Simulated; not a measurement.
# C2H6AlFO: single points with varied inputs

How do the results and run time of C2H6AlFO respond when the settings are drawn wide?

Method: the settings change from run to run; program: unnamed code, Gaussian basis.

### 1 The geometry

The geometry comes from an earlier relaxation with PBE0-D4 in a triple-zeta def2 set; it is a stationary point, not always the lowest conformer.

SMILES `C[CH2][Al]([OH])[F]`, 11 atoms, charge 0, spin multiplicity 1.

Atoms are counted from 1 here; the program's logs count them from 0.

Bond lengths: C1–C2 1.529 Å, C1–H6 1.092 Å, C1–H7 1.094 Å, C1–H8 1.092 Å, C2–Al3 1.940 Å, C2–H9 1.097 Å, C2–H10 1.097 Å, Al3–O4 1.690 Å, Al3–F5 1.654 Å, O4–H11 0.956 Å. Angles: C2–C1–H6 111.7°, C2–C1–H7 111.6°, C2–C1–H8 111.7°, H6–C1–H7 107.4°, H6–C1–H8 106.6°, H7–C1–H8 107.5°, C1–C2–Al3 115.7°, C1–C2–H9 110.5°, C1–C2–H10 110.5°, Al3–C2–H9 107.5°, Al3–C2–H10 107.5°, H9–C2–H10 104.4°, C2–Al3–O4 120.8°, C2–Al3–F5 120.6°, O4–Al3–F5 118.5°, Al3–O4–H11 124.0°.

### 2 r2SCAN50/6-31G*

Set apart from the defaults: relativity set to none.

Contents of in.yaml:

```yaml
crystal:
  periodic: [false, false, false]
  atoms:
    - {symbol: C, position_ang: [-0.899708, 0.186682, -1.220807]}
    - {symbol: C, position_ang: [-0.558308, 0.711519, 0.173930]}
    - {symbol: Al, position_ang: [0.863775, -0.228360, 1.100572]}
    - {symbol: O, position_ang: [1.656495, -1.532424, 0.375190]}
    - {symbol: F, position_ang: [1.327646, 0.231512, 2.620375]}
    - {symbol: H, position_ang: [-1.218628, -0.857679, -1.192499]}
    - {symbol: H, position_ang: [-1.706414, 0.763481, -1.682270]}
    - {symbol: H, position_ang: [-0.038867, 0.232781, -1.891627]}
    - {symbol: H, position_ang: [-1.444207, 0.690935, 0.820586]}
    - {symbol: H, position_ang: [-0.278375, 1.771276, 0.128398]}
    - {symbol: H, position_ang: [2.362091, -2.026624, 0.788754]}
basis:
  gaussian: {orbitals: "6-31G*"}
hamiltonian: {xc: {name: r2SCAN50}, pseudopotentials: {relativity: none}}
output: {forces: true}
```

Command:

```console
dft run in.yaml --threads 4 --pin off --events-out ev --progress --plain --max-ram 10444MiB
```

Output, cut to the lines that bear on the results:

```text
Functional definition: r2SCAN50
  name "r2SCAN50"
  cite "Bursch, Neugebauer, Ehlert & Grimme, J. Chem. Phys. 156, 134105 (2022) doi:10.1063/5.0086040"
  cite "Furness, Kaplan, Ning, Perdew & Sun, J. Phys. Chem. Lett. 11, 8208 (2020) doi:10.1021/acs.jpclett.0c02405"
  cite "Furness, Kaplan, Ning, Perdew & Sun, J. Phys. Chem. Lett. 11, 9248 (2020) doi:10.1021/acs.jpclett.0c03077"
  parent r2scan
[...]
894 factors; integrals over basis functions are off by at most 5.6e-4 eV
[...]
mean field -13529.87329122 eV, -497.2136725749 hartree, gradient 2.4e-5 eV, S^2 0.000000; 0 other end points of the search recorded, 0 dependent functions left out
[...]
reference -13529.87330006 eV, -497.2136728998 hartree; 24, 24 occupied and 67, 67 virtual orbitals, 894 factors
Total energy: -13529.87330006 eV, -497.2136728998 hartree
Atom 0 at    -0.899708     0.186682    -1.220807 Å, force    -0.005049    -0.033008    -0.060475 eV/Å
Atom 1 at    -0.558308     0.711519     0.173930 Å, force    -0.058309     0.114613     0.081437 eV/Å
Atom 2 at     0.863775    -0.228360     1.100572 Å, force     0.025995     0.072234     0.157219 eV/Å
Atom 3 at     1.656495    -1.532424     0.375190 Å, force     0.212345    -0.104022     0.196030 eV/Å
Atom 4 at     1.327646     0.231512     2.620375 Å, force    -0.067482    -0.118905    -0.303307 eV/Å
Atom 5 at    -1.218628    -0.857679    -1.192499 Å, force     0.061321     0.211097     0.012669 eV/Å
Atom 6 at    -1.706414     0.763481    -1.682270 Å, force     0.159376    -0.111312     0.095562 eV/Å
Atom 7 at    -0.038867     0.232781    -1.891627 Å, force    -0.164461     0.002536     0.146307 eV/Å
Atom 8 at    -1.444207     0.690935     0.820586 Å, force     0.142447     0.000090    -0.162378 eV/Å
Atom 9 at    -0.278375     1.771276     0.128398 Å, force    -0.073427    -0.200648    -0.033813 eV/Å
Atom 10 at     2.362091    -2.026624     0.788754 Å, force    -0.232757     0.167325    -0.129251 eV/Å
Dipole moment:    -0.004761    -0.047577    -0.083883 e Å
```

Wall time 1.9 s (4 threads of Arm Neoverse V2, shared host).

Largest force 0.333 eV/Å, dipole 0.46 D.

### 3 B3LYP/ANO-RCC-VTZP

Set apart from the defaults: charge +1, multiplicity 2, atoms shaken by 0.03 Å, density fitting with cc-pVTZ-jkfit, D3(BJ) with three-body dispersion.

Contents of in.yaml:

```yaml
crystal:
  periodic: [false, false, false]
  atoms:
    - {symbol: C, position_ang: [-0.885720, 0.180236, -1.201868]}
    - {symbol: C, position_ang: [-0.569317, 0.700901, 0.165589]}
    - {symbol: Al, position_ang: [0.847104, -0.278149, 1.083865]}
    - {symbol: O, position_ang: [1.603299, -1.504729, 0.389834]}
    - {symbol: F, position_ang: [1.344657, 0.232350, 2.601203]}
    - {symbol: H, position_ang: [-1.212646, -0.856421, -1.171821]}
    - {symbol: H, position_ang: [-1.715321, 0.761438, -1.649698]}
    - {symbol: H, position_ang: [-0.017492, 0.240748, -1.897673]}
    - {symbol: H, position_ang: [-1.380618, 0.712018, 0.847784]}
    - {symbol: H, position_ang: [-0.252280, 1.770661, 0.152653]}
    - {symbol: H, position_ang: [2.313551, -2.027470, 0.845580]}
basis:
  gaussian: {orbitals: ANO-RCC-VTZP, fitting: {mean_field: cc-pVTZ-jkfit}}
total_charge: 1
magnetization: {spin_polarized: true, initial_magnetization: 1}
hamiltonian: {xc: {name: B3LYP}, dispersion: d3bjatm}
```

The command is unchanged.

Output, cut to the lines that bear on the results:

```text
Functional definition: B3LYP
  name "B3LYP"
  cite "Stephens, Devlin, Chabalowski & Frisch, J. Phys. Chem. 98, 11623 (1994) doi:10.1021/j100096a001"
  cite "Becke, Phys. Rev. A 38, 3098 (1988) doi:10.1103/PhysRevA.38.3098"
  cite "Lee, Yang & Parr, Phys. Rev. B 37, 785 (1988) doi:10.1103/PhysRevB.37.785"
  cite "Vosko, Wilk & Nusair, Can. J. Phys. 58, 1200 (1980) doi:10.1139/p80-159"
[...]
617 factors; integrals over basis functions are off by at most 1.2e0 eV
[...]
mean field -13547.36506536 eV, -497.8564834181 hartree, gradient 2.4e-5 eV, S^2 0.753405; 3 other end points of the search recorded, 0 dependent functions left out
reference -13547.36538532 eV, -497.8564951764 hartree; 24, 23 occupied and 214, 215 virtual orbitals, 617 factors
Total energy: -13547.69474716 eV, -497.8685990008 hartree
Relativity: scalar
```

Run time: 9.5 s. Hardware: 4 threads of Arm Neoverse V2, shared host; peak memory 0.55 GiB.

⟨S²⟩ 0.753.

### 4 SPW92/def2-SVPD

Contents of in.yaml:

```yaml
crystal:
  periodic: [false, false, false]
  atoms:
    - {symbol: C, position_ang: [-0.899708, 0.186682, -1.220807]}
    - {symbol: C, position_ang: [-0.558308, 0.711519, 0.173930]}
    - {symbol: Al, position_ang: [0.863775, -0.228360, 1.100572]}
    - {symbol: O, position_ang: [1.656495, -1.532424, 0.375190]}
    - {symbol: F, position_ang: [1.327646, 0.231512, 2.620375]}
    - {symbol: H, position_ang: [-1.218628, -0.857679, -1.192499]}
    - {symbol: H, position_ang: [-1.706414, 0.763481, -1.682270]}
    - {symbol: H, position_ang: [-0.038867, 0.232781, -1.891627]}
    - {symbol: H, position_ang: [-1.444207, 0.690935, 0.820586]}
    - {symbol: H, position_ang: [-0.278375, 1.771276, 0.128398]}
    - {symbol: H, position_ang: [2.362091, -2.026624, 0.788754]}
basis:
  gaussian: {orbitals: def2-SVPD}
hamiltonian: {xc: {name: SPW92}}
output: {forces: true}
```

Launched as before.

Output, cut to the lines that bear on the results:

```text
Functional definition: SPW92
  name "SPW92"
  cite "Dirac, Proc. Camb. Phil. Soc. 26, 376 (1930) doi:10.1017/S0305004100016108"
  cite "Slater, Phys. Rev. 81, 385 (1951) doi:10.1103/PhysRev.81.385"
  cite "Perdew & Wang, Phys. Rev. B 45, 13244 (1992) doi:10.1103/PhysRevB.45.13244"
[...]
1321 factors; their error is unknown
[...]
mean field -13448.47232404 eV, -494.2222422065 hartree, gradient 1.6e-5 eV, S^2 0.000000; 0 other end points of the search recorded, 0 dependent functions left out
[...]
reference -13448.47237197 eV, -494.2222439680 hartree; 24, 24 occupied and 134, 134 virtual orbitals, 1321 factors
Total energy: -13448.47237197 eV, -494.2222439680 hartree
Atom 0 at    -0.899708     0.186682    -1.220807 Å, force     0.202757     0.230520     0.701664 eV/Å
Atom 1 at    -0.558308     0.711519     0.173930 Å, force     0.287390    -0.580636    -0.422343 eV/Å
Atom 2 at     0.863775    -0.228360     1.100572 Å, force    -0.594305     0.288872    -0.553006 eV/Å
Atom 3 at     1.656495    -1.532424     0.375190 Å, force    -0.319006     0.057997    -0.449071 eV/Å
Atom 4 at     1.327646     0.231512     2.620375 Å, force     0.212176     0.186919     0.658032 eV/Å
Atom 5 at    -1.218628    -0.857679    -1.192499 Å, force    -0.153770    -0.530192     0.004255 eV/Å
Atom 6 at    -1.706414     0.763481    -1.682270 Å, force    -0.395066     0.288717    -0.216253 eV/Å
Atom 7 at    -0.038867     0.232781    -1.891627 Å, force     0.432711     0.011698    -0.343314 eV/Å
Atom 8 at    -1.444207     0.690935     0.820586 Å, force    -0.399842    -0.009770     0.342624 eV/Å
Atom 9 at    -0.278375     1.771276     0.128398 Å, force     0.153788     0.502960     0.013769 eV/Å
Atom 10 at     2.362091    -2.026624     0.788754 Å, force     0.573167    -0.447085     0.263643 eV/Å
Dipole moment:    -0.066853    -0.030271    -0.161793 e Å
```

It took 0.9 s on 4 threads of Arm Neoverse V2, shared host.

Largest force 0.862 eV/Å, dipole 0.85 D.

### 5 B2GP-PLYP/aug-cc-pVDZ

Set apart from the defaults: multiplicity 3, atoms shaken by 0.15 Å.

Contents of in.yaml:

```yaml
crystal:
  periodic: [false, false, false]
  atoms:
    - {symbol: C, position_ang: [-0.925830, 0.070230, -1.437634]}
    - {symbol: C, position_ang: [-0.636366, 0.640689, 0.071085]}
    - {symbol: Al, position_ang: [0.974658, -0.244499, 1.000176]}
    - {symbol: O, position_ang: [1.575551, -1.607082, 0.346598]}
    - {symbol: F, position_ang: [1.363008, -0.055174, 2.618849]}
    - {symbol: H, position_ang: [-1.302958, -0.659277, -1.282126]}
    - {symbol: H, position_ang: [-1.617273, 0.574538, -1.332354]}
    - {symbol: H, position_ang: [-0.202290, -0.027704, -1.898690]}
    - {symbol: H, position_ang: [-1.577295, 1.009012, 1.042908]}
    - {symbol: H, position_ang: [-0.279212, 1.692371, -0.120536]}
    - {symbol: H, position_ang: [2.279606, -1.713354, 0.882630]}
basis:
  gaussian: {orbitals: aug-cc-pVDZ}
magnetization: {spin_polarized: true, initial_magnetization: 2}
hamiltonian: {xc: {name: B2GP-PLYP}}
```

Launched as before.

Output, cut to the lines that bear on the results:

```text
Functional definition: B2GP-PLYP
  name "B2GP-PLYP"
  cite "Karton, Tarnopolsky, Lamère, Schatz & Martin, J. Phys. Chem. A 112, 12868 (2008) doi:10.1021/jp801805p"
  cite "Becke, Phys. Rev. A 38, 3098 (1988) doi:10.1103/PhysRevA.38.3098"
  cite "Lee, Yang & Parr, Phys. Rev. B 37, 785 (1988) doi:10.1103/PhysRevB.37.785"
[...]
1679 factors; integrals over basis functions are off by at most 9.1e-4 eV
[...]
mean field -13504.24451439 eV, -496.2718323982 hartree, gradient 6.7e-6 eV, S^2 2.007627; 0 other end points of the search recorded, 0 dependent functions left out
9 core orbitals not correlated: weight in the atoms' cores, before any rotation towards them, 1.000 or more for the frozen orbitals, at most 0.000 for the correlated occupied ones
reference -13504.24468237 eV, -496.2718385712 hartree; 16, 14 occupied and 148, 150 virtual orbitals, 1679 factors
second order -23.58827320 eV of doubles, -0.00000000 eV of singles
Total energy: -13512.73646072 eV, -496.5839056698 hartree
```

It took 6.5 s on 4 threads of Arm Neoverse V2, shared host; peak memory 0.61 GiB.

⟨S²⟩ 2.008.

### 6 revPBE/def2-TZVP

Options: charge +1, multiplicity 2, restricted open-shell orbitals, D3(BJ) dispersion.

Contents of in.yaml:

```yaml
crystal:
  periodic: [false, false, false]
  atoms:
    - {symbol: C, position_ang: [-0.899708, 0.186682, -1.220807]}
    - {symbol: C, position_ang: [-0.558308, 0.711519, 0.173930]}
    - {symbol: Al, position_ang: [0.863775, -0.228360, 1.100572]}
    - {symbol: O, position_ang: [1.656495, -1.532424, 0.375190]}
    - {symbol: F, position_ang: [1.327646, 0.231512, 2.620375]}
    - {symbol: H, position_ang: [-1.218628, -0.857679, -1.192499]}
    - {symbol: H, position_ang: [-1.706414, 0.763481, -1.682270]}
    - {symbol: H, position_ang: [-0.038867, 0.232781, -1.891627]}
    - {symbol: H, position_ang: [-1.444207, 0.690935, 0.820586]}
    - {symbol: H, position_ang: [-0.278375, 1.771276, 0.128398]}
    - {symbol: H, position_ang: [2.362091, -2.026624, 0.788754]}
basis:
  gaussian: {orbitals: def2-TZVP}
total_charge: 1
magnetization: {spin_polarized: false, initial_magnetization: 1}
hamiltonian: {xc: {name: revPBE}, dispersion: d3bj}
output: {forces: true}
```

Same command.

Output, cut to the lines that bear on the results:

```text
Functional definition: revPBE
  name "revPBE"
  cite "Zhang & Yang, Phys. Rev. Lett. 80, 890 (1998) doi:10.1103/PhysRevLett.80.890"
  cite "Perdew, Burke & Ernzerhof, Phys. Rev. Lett. 77, 3865 (1996) doi:10.1103/PhysRevLett.77.3865"
[...]
1190 factors; their error is unknown
[...]
mean field -13526.02758502 eV, -497.0723454786 hartree, gradient 3.5e-6 eV, S^2 0.750000; 6 other end points of the search recorded, 0 dependent functions left out
[...]
reference -13526.02764029 eV, -497.0723475097 hartree; 24, 23 occupied and 173, 174 virtual orbitals, 1190 factors
Total energy: -13526.49051534 eV, -497.0893578540 hartree
Atom 0 at    -0.899708     0.186682    -1.220807 Å, force     1.973729    -1.179464     1.495519 eV/Å
Atom 1 at    -0.558308     0.711519     0.173930 Å, force    -2.805711     1.462553    -2.442837 eV/Å
Atom 2 at     0.863775    -0.228360     1.100572 Å, force     1.218077    -0.540301     1.212677 eV/Å
Atom 3 at     1.656495    -1.532424     0.375190 Å, force    -0.719203     0.177332    -0.937938 eV/Å
Atom 4 at     1.327646     0.231512     2.620375 Å, force    -0.280392     0.213942    -0.136363 eV/Å
Atom 5 at    -1.218628    -0.857679    -1.192499 Å, force    -0.482871    -0.231773    -0.045772 eV/Å
Atom 6 at    -1.706414     0.763481    -1.682270 Å, force    -0.652672     0.615127    -0.144729 eV/Å
Atom 7 at    -0.038867     0.232781    -1.891627 Å, force     0.125206     0.330590    -0.407650 eV/Å
Atom 8 at    -1.444207     0.690935     0.820586 Å, force     0.031919    -0.602559     0.742253 eV/Å
Atom 9 at    -0.278375     1.771276     0.128398 Å, force     0.907119     0.207892     0.223402 eV/Å
Atom 10 at     2.362091    -2.026624     0.788754 Å, force     0.684800    -0.453339     0.441438 eV/Å
Dipole moment:    -0.512909     0.161386    -0.614928 e Å
```

It took 11 s on 4 threads of Arm Neoverse V2, shared host; peak memory 0.55 GiB.

Largest force 3.997 eV/Å.

### 7 BLYP/def2-SVPD

Options: density fitting with def2-universal-jkfit, a point charge of 1.00 e beside it, D4 dispersion, high accuracy, the search for lower states set to full.

Edit in.yaml of step 6 so:

```diff
@@ -15,6 +15,6 @@
 basis:
-  gaussian: {orbitals: def2-TZVP}
-total_charge: 1
-magnetization: {spin_polarized: false, initial_magnetization: 1}
-hamiltonian: {xc: {name: revPBE}, dispersion: d3bj}
+  gaussian: {orbitals: def2-SVPD, fitting: {mean_field: def2-universal-jkfit}, point_charges: [{charge: 1.00, position_ang: [5.257, 0.138, 0.549]}]}
+hamiltonian: {xc: {name: BLYP}, dispersion: d4}
+accuracy: high
+scf: {lower_state_search: full}
 output: {forces: true}
```

Launched as before.

Output, cut to the lines that bear on the results:

```text
Functional definition: BLYP
  name "BLYP"
  cite "Becke, Phys. Rev. A 38, 3098 (1988) doi:10.1103/PhysRevA.38.3098"
  cite "Lee, Yang & Parr, Phys. Rev. B 37, 785 (1988) doi:10.1103/PhysRevB.37.785"
[...]
540 factors; integrals over basis functions are off by at most 2.4e-1 eV
[...]
mean field -13527.95277400 eV, -497.1430948689 hartree, gradient 2.6e-8 eV, S^2 0.000000; 0 other end points of the search recorded, 0 dependent functions left out
[...]
reference -13527.95283806 eV, -497.1430972228 hartree; 24, 24 occupied and 134, 134 virtual orbitals, 540 factors
Total energy: -13528.35693612 eV, -497.1579475528 hartree
Atom 0 at    -0.899708     0.186682    -1.220807 Å, force    -0.010738    -0.064769    -0.077866 eV/Å
Atom 1 at    -0.558308     0.711519     0.173930 Å, force     0.232859    -0.089389     0.023579 eV/Å
Atom 2 at     0.863775    -0.228360     1.100572 Å, force    -1.658826     0.571393    -0.450788 eV/Å
Atom 3 at     1.656495    -1.532424     0.375190 Å, force     0.749231    -0.295325    -0.815623 eV/Å
Atom 4 at     1.327646     0.231512     2.620375 Å, force     0.746299     0.346410     1.153533 eV/Å
Atom 5 at    -1.218628    -0.857679    -1.192499 Å, force    -0.153706    -0.428752    -0.001945 eV/Å
Atom 6 at    -1.706414     0.763481    -1.682270 Å, force    -0.307953     0.234381    -0.153639 eV/Å
Atom 7 at    -0.038867     0.232781    -1.891627 Å, force     0.355879     0.029752    -0.326040 eV/Å
Atom 8 at    -1.444207     0.690935     0.820586 Å, force    -0.303901    -0.015481     0.313566 eV/Å
Atom 9 at    -0.278375     1.771276     0.128398 Å, force     0.087418     0.452077     0.006101 eV/Å
Atom 10 at     2.362091    -2.026624     0.788754 Å, force     0.329191    -0.731192     0.318688 eV/Å
Dipole moment:    -0.385781    -0.043509    -0.171425 e Å
```

Run time: 3.6 s. Hardware: 4 threads of Arm Neoverse V2, shared host.

Largest force 1.811 eV/Å, dipole 2.04 D.

### 8 r2SCAN0/cc-pVTZ

Options: D3(BJ) dispersion, the search for lower states set to off.

Edit in.yaml of step 7 so:

```diff
@@ -15,6 +15,5 @@
 basis:
-  gaussian: {orbitals: def2-SVPD, fitting: {mean_field: def2-universal-jkfit}, point_charges: [{charge: 1.00, position_ang: [5.257, 0.138, 0.549]}]}
-hamiltonian: {xc: {name: BLYP}, dispersion: d4}
-accuracy: high
-scf: {lower_state_search: full}
+  gaussian: {orbitals: cc-pVTZ}
+hamiltonian: {xc: {name: r2SCAN0}, dispersion: d3bj}
+scf: {lower_state_search: off}
 output: {forces: true}
```

Same command.

Output, cut to the lines that bear on the results:

```text
Warning: the engine holds no damping parameters fitted to this dispersion correction and functional, so the run takes those fitted to r2scan0 beside the three-body term, which d3bj leaves out (hamiltonian.dispersion, under Limitations)
Functional definition: r2SCAN0
  name "r2SCAN0"
  cite "Bursch, Neugebauer, Ehlert & Grimme, J. Chem. Phys. 156, 134105 (2022) doi:10.1063/5.0086040"
  cite "Furness, Kaplan, Ning, Perdew & Sun, J. Phys. Chem. Lett. 11, 8208 (2020) doi:10.1021/acs.jpclett.0c02405"
  cite "Furness, Kaplan, Ning, Perdew & Sun, J. Phys. Chem. Lett. 11, 9248 (2020) doi:10.1021/acs.jpclett.0c03077"
  parent r2scan
[...]
1304 factors; their error is unknown
[...]
mean field -13534.49078616 eV, -497.3833623841 hartree, gradient 1.5e-6 eV, S^2 0.000000; 0 other end points of the search recorded, 0 dependent functions left out
[...]
reference -13534.49079849 eV, -497.3833628372 hartree; 24, 24 occupied and 214, 214 virtual orbitals, 1304 factors
[...]
Atom 1 at    -0.558308     0.711519     0.173930 Å, force    -0.024439     0.087191     0.096592 eV/Å
Atom 2 at     0.863775    -0.228360     1.100572 Å, force    -0.058994    -0.003871    -0.108040 eV/Å
Atom 3 at     1.656495    -1.532424     0.375190 Å, force     0.215697    -0.123792     0.170360 eV/Å
Atom 4 at     1.327646     0.231512     2.620375 Å, force     0.011029     0.001533     0.021245 eV/Å
Atom 5 at    -1.218628    -0.857679    -1.192499 Å, force     0.055585     0.170225     0.001790 eV/Å
Atom 6 at    -1.706414     0.763481    -1.682270 Å, force     0.135071    -0.101259     0.070141 eV/Å
Atom 7 at    -0.038867     0.232781    -1.891627 Å, force    -0.136612    -0.007195     0.115368 eV/Å
Atom 8 at    -1.444207     0.690935     0.820586 Å, force     0.124804     0.014755    -0.110713 eV/Å
Atom 9 at    -0.278375     1.771276     0.128398 Å, force    -0.059747    -0.156664    -0.001006 eV/Å
Atom 10 at     2.362091    -2.026624     0.788754 Å, force    -0.232523     0.156988    -0.145228 eV/Å
Dipole moment:    -0.031368    -0.047762    -0.129230 e Å
Checks for a lower state left out: stability, starts, cluster_reference, orbital_swaps, neighbouring_geometries, increment
```

Wall time 3.4 s (4 threads of Arm Neoverse V2, shared host); peak memory 0.6 GiB.

Largest force 0.316 eV/Å, dipole 0.68 D.

(Part 1 of 2 ends here.)
